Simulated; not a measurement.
# BFHInO: inputs that go wrong

3 inputs were typed for BFHInO. Each is run as it stands; the log then has to tell whether the result can be used.

Program: an electronic-structure code, Gaussian basis. Level of theory: the settings change from run to run. These are calculated values, not measurements.

## 1. The geometry

An earlier PBE0-D4 in a triple-zeta def2 set relaxation fixed the geometry. In takes a core potential in def2 sets; no spin-orbit term is included.

5 atoms, charge 0, spin multiplicity 1.

Atoms are counted from 1 here; the program's logs count them from 0.

Bond lengths: F1–B3 1.360 Å, In2–O4 2.078 Å, B3–O4 1.319 Å, B3–H5 1.202 Å. Angles: F1–B3–O4 120.1°, F1–B3–H5 115.5°, O4–B3–H5 124.4°, In2–O4–B3 128.0°.

## 2. Try 1

in.yaml reads:

```yaml
crystal:
  periodic: [false, false, false]
  atoms:
    - {symbol: F, position_ang: [-1.331287, 0.148222, -0.517165]}
    - {symbol: In, position_ang: [0.362073, -2.067162, 1.273856]}
    - {symbol: B, position_ang: [-0.037289, 0.522630, -0.330058]}
    - {symbol: O, position_ang: [0.780774, -0.246520, 0.362770]}
    - {symbol: H, position_ang: [0.275629, 1.569129, -0.830802]}
basis:
  gaussian: {orbitals: def2-TZVP}
magnetization: {spin_polarized: true, initial_magnetization: 8}
hamiltonian: {xc: {name: r2SCAN0}}
output: {forces: true}
```

Command:

```
$ dft run in.yaml --threads 2 --pin off --events-out ev --progress --plain --max-ram 4352MiB
```

Standard output (excerpt; [...] marks lines left out):

```text
Functional definition: r2SCAN0
  name "r2SCAN0"
  cite "Bursch, Neugebauer, Ehlert & Grimme, J. Chem. Phys. 156, 134105 (2022) doi:10.1063/5.0086040"
  cite "Furness, Kaplan, Ning, Perdew & Sun, J. Phys. Chem. Lett. 11, 8208 (2020) doi:10.1021/acs.jpclett.0c02405"
  cite "Furness, Kaplan, Ning, Perdew & Sun, J. Phys. Chem. Lett. 11, 9248 (2020) doi:10.1021/acs.jpclett.0c03077"
  parent r2scan
[...]
1001 factors; their error is unknown
[...]
mean field -10608.00287603 eV, -389.8369153316 hartree, gradient 3.2e-5 eV, S^2 20.021450; 4 other end points of the search recorded, 0 dependent functions left out
[...]
reference -10608.00289475 eV, -389.8369160196 hartree; 26, 18 occupied and 123, 131 virtual orbitals, 1001 factors
Total energy: -10608.00289475 eV, -389.8369160196 hartree
Atom 0 at    -1.331287     0.148222    -0.517165 Å, force    -0.300755     0.372960    -0.306209 eV/Å
Atom 1 at     0.362073    -2.067162     1.273856 Å, force    -0.702307    -4.614317     2.420196 eV/Å
Atom 2 at    -0.037289     0.522630    -0.330058 Å, force    -6.017718     2.760141    -3.441823 eV/Å
Atom 3 at     0.780774    -0.246520     0.362770 Å, force     6.634602    -1.792625     3.077968 eV/Å
Atom 4 at     0.275629     1.569129    -0.830802 Å, force     0.386178     3.273840    -1.750133 eV/Å
Dipole moment:    -0.051402     1.358190    -0.792121 e Å
```

Run time: 4.4 s. Hardware: 2 threads of AMD EPYC 9R45, shared host; peak memory 0.45 GiB.

What is wrong: The run converged, but a converged run isn't a right one. The spin is set far too high for this molecule. It asks for 8 unpaired electrons; the ground state has 0. Its energy belongs to an excited spin state, not the ground state. Fix: set initial_magnetization back to that of the ground state.

## 3. Try 2

in.yaml reads:

```yaml
crystal:
  periodic: [true, true, true]
  atoms:
    - {symbol: F, position_ang: [-1.503956, 0.022365, -0.612142]}
    - {symbol: In, position_ang: [0.490533, -1.958091, 1.293991]}
    - {symbol: B, position_ang: [-0.404516, 0.609825, -0.613414]}
    - {symbol: O, position_ang: [0.573183, -0.046511, 0.168509]}
    - {symbol: H, position_ang: [0.215157, 1.457836, -0.719045]}
basis:
  gaussian: {orbitals: STO-3G}
hamiltonian: {xc: {name: B97}}
accuracy: high
scf: {lower_state_search: light}
output: {forces: true}
```

Same command.

Standard output:

```text
Error: YAML parse error: error: line 2 column 3: crystal: missing field `lattice` (a structure is typed as `lattice` and `atoms`, a molecule's as `atoms` in Å alone, or read from a run's directory, `checkpoint`)
 --> <input>:2:3
  |
1 | crystal:
2 |   periodic: [true, true, true]
  |   ^ crystal: missing field `lattice` (a structure is typed as `lattice` and `atoms`, a molecule's as `atoms` in Å alone, or read from a run's directory, `checkpoint`)
3 |   atoms:
4 |     - {symbol: F, position_ang: [-1.503956, 0.022365, -0.612142]}
  |
```

Wall time 0.05 s (2 threads of AMD EPYC 9R45, shared host).

Diagnosis: Refused before any calculation. The molecule is marked periodic without a cell. Its coordinates are also moved off the relaxed structure. Cure: set periodic to false, or give a lattice.

## 4. Try 3

in.yaml reads:

```yaml
crystal:
  periodic: [false, false, false]
  atoms:
    - {symbol: F, position_ang: [-1.331287, 0.148222, -0.517165]}
    - {symbol: In, position_ang: [0.362073, -2.067162, 1.273856]}
    - {symbol: B, position_ang: [-0.037289, 0.522630, -0.330058]}
    - {symbol: O, position_ang: [0.780774, -0.246520, 0.362770]}
    - {symbol: H, position_ang: [0.275629, 1.569129, -0.830802]}
basis:
  gaussian: {orbitals: def2-TZVP, nuclear_model: gaussian}
hamiltonian: {xc: {name: HF}}
correlation: {method: mp2, frozen_orbitals: {F: 9}}
scf: {lower_state_search: off}
```

The command is unchanged.

Standard output:

```text
Functional definition: HF
  name "HF"
  cite "Fock, Z. Phys. 61, 126 (1930) doi:10.1007/BF01340294"
  parent pbe
  exchange = exact_x
  correlation = 0
these checks for a lower state are left out or cut short: stability, starts, cluster_reference, orbital_swaps, neighbouring_geometries, increment
Error: "frozen_orbitals" has no count for In
```

Wall time 0.05 s (2 threads of AMD EPYC 9R45, shared host).

Diagnosis: The program refused the input. Frozen orbitals are typed for one element alone, and the program wants a count for each. Fix: leave frozen_orbitals out, or give every element a count that its core really has.

## 5. How the tries ended

```csv
try,level,ended,cause,time
1,r2SCAN0/def2-TZVP,converged,the spin is set far too high for this molecule,4.4 s
2,B97/STO-3G,refused,the molecule is marked periodic without a cell,0.05 s
3,MP2/def2-TZVP,refused,"frozen orbitals are typed for one element alone, and the program wants a count for each",0.05 s
```

**Reading.** 1 converged, 2 refused. A refusal costs next to no computing time. The dangerous case is the input that converges on a wrong geometry, charge, spin, basis or grid: often only a look at the input shows it.
